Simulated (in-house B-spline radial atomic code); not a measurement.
# Hs¹⁰³⁺: excited configurations

Wanted: excitation energies of Hs¹⁰³⁺ as differences of total energies (ΔSCF).

The numbers are computed with in-house B-spline radial atomic code version 1 (Dirac-Hartree-Fock, average of configuration, Fermi nucleus, basis-set limit), except any that are marked as measured or tabulated.

## Step 1: The system

| Property | Result |
| --- | --- |
| element | hassium (Z = 108) |
| charge | +103 |
| electrons | 5 |
| configuration | [He] 2s2 2p1 |
| Hamiltonian | Dirac-Coulomb |
| nucleus | Fermi, rms radius 5.967 fm |

The outer shells:

[He] 2s2 2p1
```
[He] core
2s [↑↓]
2p [↑ ][  ][  ]
```

The boxes draw the filling by Hund's rule, which heavy ions in jj coupling don't follow; these runs average over all states of the configuration.

Input settings:

```ini
Z = 108
electrons = 5.0
configuration = [He] 2s2 2p1
hamiltonian = dirac
method = hf
spin_polarised = False
nucleus = fermi
rms_radius = 5.966643181944908
mass_number = 269
atomic_mass = 269.133649
speed_of_light = 137.035999084
```

From the earlier run of the reference: total energy -19448.171965 hartree. Levels, eight at most:

```tsv
orbital	occupation	energy (eV)	<r> (bohr)
1s1/2	2	-190333.3	0.01048
2s1/2	2	-48667.6	0.04197
2p1/2	0.333333	-48268.5	0.03276
2p3/2	0.666667	-38805.2	0.04450
```

## Step 2: [He] 2s2 4f1

Changes to the settings of step 1:

```diff
@@ -2,3 +2,3 @@
 electrons = 5.0
-configuration = [He] 2s2 2p1
+configuration = [He] 2s2 4f1
 hamiltonian = dirac
```

Results of the run (chosen fields of its result record, rounded):

```text
status: converged
iterations: 6
energy [hartree]: {"total": -18249.1938847, "kinetic": 28999.984742, "nuclear": -47513.3400864, "coulomb": 389.659455552, "exact_exchange": -125.497995814}
breit [hartree]: {"gaunt": 27.38466, "retardation": -0.6901785, "frequency_dependence": 0.0965032}
qed [hartree]: {"self_energy": 62.19985, "uehling": -21.64175, "wichmann_kroll": 1.3213}
recoil [hartree]: 0.03719766
total_with_corrections [hartree]: -18180.4863041
orbitals [hartree, bohr; first row names the columns]:
  - ["name", "occ", "eps", "<r>"]
  - ["1s1/2", 2.0, -7019.1497, 0.010469]
  - ["2s1/2", 2.0, -1801.8792, 0.041838]
  - ["4f5/2", 0.42857, -345.40971, 0.1668]
  - ["4f7/2", 0.57143, -341.14808, 0.17023]
sum_r [bohr^k]: {"-1": 440.4991, "1": 0.2733738, "2": 0.0363461}
energy_minus_base [hartree]: 1198.97808
energy_minus_base_with_corrections [hartree]: 1195.7091
```

Run time: 0.15 s. Hardware: 1 thread, shared host.

energy_minus_base is the energy less that of the reference run.

## Step 3: [He] 2s1 2p1 4f1

Changes to the settings of step 2:

```diff
@@ -2,3 +2,3 @@
 electrons = 5.0
-configuration = [He] 2s2 4f1
+configuration = [He] 2s1 2p1 4f1
 hamiltonian = dirac
```

Results of the run:

```text
status: converged
iterations: 6
energy [hartree]: {"total": -18002.6886861, "kinetic": 27977.8725848, "nuclear": -46244.8707625, "coulomb": 366.177813169, "exact_exchange": -101.86832152}
breit [hartree]: {"gaunt": 27.49274, "retardation": -0.9467839, "frequency_dependence": -0.2658373}
qed [hartree]: {"self_energy": 57.90935, "uehling": -20.03399, "wichmann_kroll": 1.232783}
recoil [hartree]: 0.03350074
total_with_corrections [hartree]: -17937.2669222
orbitals [hartree, bohr; first row names the columns]:
  - ["name", "occ", "eps", "<r>"]
  - ["1s1/2", 2.0, -7018.1767, 0.010474]
  - ["2s1/2", 1.0, -1803.6753, 0.041824]
  - ["2p1/2", 0.33333, -1789.4989, 0.032617]
  - ["2p3/2", 0.66667, -1438.3099, 0.044316]
  - ["4f5/2", 0.42857, -345.41076, 0.1668]
  - ["4f7/2", 0.57143, -341.1525, 0.17022]
sum_r [bohr^k]: {"-1": 428.7074, "1": 0.2719452, "2": 0.03625106}
energy_minus_base [hartree]: 1445.48328
energy_minus_base_with_corrections [hartree]: 1438.92848
```

Run time: 0.23 s. Hardware: 1 thread, shared host.

## Step 4: [He] 2s2 4d1

Changes to the settings of step 3:

```diff
@@ -2,3 +2,3 @@
 electrons = 5.0
-configuration = [He] 2s1 2p1 4f1
+configuration = [He] 2s2 4d1
 hamiltonian = dirac
```

Results of the run:

```text
status: converged
iterations: 6
energy [hartree]: {"total": -18255.9341274, "kinetic": 29019.5073533, "nuclear": -47539.9831881, "coulomb": 390.212137987, "exact_exchange": -125.670430644}
breit [hartree]: {"gaunt": 27.42683, "retardation": -0.6995197, "frequency_dependence": 0.1000017}
qed [hartree]: {"self_energy": 62.21459, "uehling": -21.6405, "wichmann_kroll": 1.321235}
recoil [hartree]: 0.0372114
total_with_corrections [hartree]: -18187.174277
orbitals [hartree, bohr; first row names the columns]:
  - ["name", "occ", "eps", "<r>"]
  - ["1s1/2", 2.0, -7018.9, 0.010469]
  - ["2s1/2", 2.0, -1801.9388, 0.041846]
  - ["4d3/2", 0.4, -355.32497, 0.18889]
  - ["4d5/2", 0.6, -345.97483, 0.19527]
sum_r [bohr^k]: {"-1": 440.7457, "1": 0.2973509, "2": 0.04734538}
energy_minus_base [hartree]: 1192.23784
energy_minus_base_with_corrections [hartree]: 1189.02113
```

Wall time 0.12 s (1 thread, shared host).

## Step 5: [He] 2s1 2p1 5s1

Changes to the settings of step 4:

```diff
@@ -2,3 +2,3 @@
 electrons = 5.0
-configuration = [He] 2s2 4d1
+configuration = [He] 2s1 2p1 5s1
 hamiltonian = dirac
```

Results of the run:

```text
status: converged
iterations: 13
energy [hartree]: {"total": -17908.7966131, "kinetic": 27961.9453908, "nuclear": -46126.2881332, "coulomb": 357.707996704, "exact_exchange": -102.161867322}
breit [hartree]: {"gaunt": 27.64244, "retardation": -0.9696832, "frequency_dependence": -0.2630378}
qed [hartree]: {"self_energy": 58.19147, "uehling": -20.13464, "wichmann_kroll": 1.23841}
recoil [hartree]: 0.03330687
total_with_corrections [hartree]: -17843.0583433
orbitals [hartree, bohr; first row names the columns]:
  - ["name", "occ", "eps", "<r>"]
  - ["1s1/2", 2.0, -7020.1272, 0.010475]
  - ["2s1/2", 1.0, -1798.5309, 0.04262]
  - ["2p1/2", 0.33333, -1791.7935, 0.032622]
  - ["2p3/2", 0.66667, -1440.7258, 0.04432]
  - ["5s1/2", 1.0, -256.7168, 0.31037]
sum_r [bohr^k]: {"-1": 427.6123, "1": 0.4143553, "2": 0.113637}
energy_minus_base [hartree]: 1539.37535
energy_minus_base_with_corrections [hartree]: 1533.13706
```

Run time: 0.27 s. Hardware: 1 thread, shared host.

## Step 6: Configuration [He] 2s2 5f1

Changes to the settings of step 5:

```diff
@@ -2,3 +2,3 @@
 electrons = 5.0
-configuration = [He] 2s1 2p1 5s1
+configuration = [He] 2s2 5f1
 hamiltonian = dirac
```

Results of the run:

```text
status: converged
iterations: 6
energy [hartree]: {"total": -18126.058997, "kinetic": 28873.9253803, "nuclear": -47254.573199, "coulomb": 380.079843987, "exact_exchange": -125.491022196}
breit [hartree]: {"gaunt": 27.38295, "retardation": -0.6898488, "frequency_dependence": 0.0964081}
qed [hartree]: {"self_energy": 62.19988, "uehling": -21.64181, "wichmann_kroll": 1.321304}
recoil [hartree]: 0.03694667
total_with_corrections [hartree]: -18057.3531643
orbitals [hartree, bohr; first row names the columns]:
  - ["name", "occ", "eps", "<r>"]
  - ["1s1/2", 2.0, -7021.5463, 0.010469]
  - ["2s1/2", 2.0, -1804.269, 0.041838]
  - ["5f5/2", 0.42857, -221.09641, 0.29349]
  - ["5f7/2", 0.57143, -218.897, 0.29743]
sum_r [bohr^k]: {"-1": 438.1031, "1": 0.4003519, "2": 0.1041105}
energy_minus_base [hartree]: 1322.11297
energy_minus_base_with_corrections [hartree]: 1318.84224
```

It took 0.12 s on 1 thread, shared host.

## Step 7: The excitation energies

| net move | configuration | energy above the reference (eV) | with Breit, QED, recoil (eV) | largest <r> (bohr) |
| --- | --- | --- | --- | --- |
| 2p → 4d | [He] 2s2 4d1 | 32442.4 | 32354.9 | 0.195 |
| 2p → 4f | [He] 2s2 4f1 | 32625.9 | 32536.9 | 0.170 |
| 2p → 5f | [He] 2s2 5f1 | 35976.5 | 35887.5 | 0.297 |
| 2s → 4f | [He] 2s1 2p1 4f1 | 39333.6 | 39155.2 | 0.170 |
| 2s → 5s | [He] 2s1 2p1 5s1 | 41888.5 | 41718.8 | 0.310 |

Quantum defects of the promoted electron, δ = n − ζ/√(−2ε) with ζ = 104 and ε its orbital energy in hartree:

| promotion | δ |
| --- | --- |
| 2p → 4d | 0.068 |
| 2p → 4f | 0.029 |
| 2p → 5f | 0.040 |
| 2s → 4f | 0.029 |
| 2s → 5s | 0.410 |

**Reading.** The energies run from 32442.4 eV (2p → 4d) to 41888.5 eV (2s → 5s). Of those tabulated, the defect is largest for 5s (0.41) and least for 4f (0.03); at this charge much of the defect is relativistic. Two partly filled shells share a symmetry and can mix in the average, which may lower the energy, for: 2s → 5s. These are averages over configurations, without correlation, not spectroscopic levels.
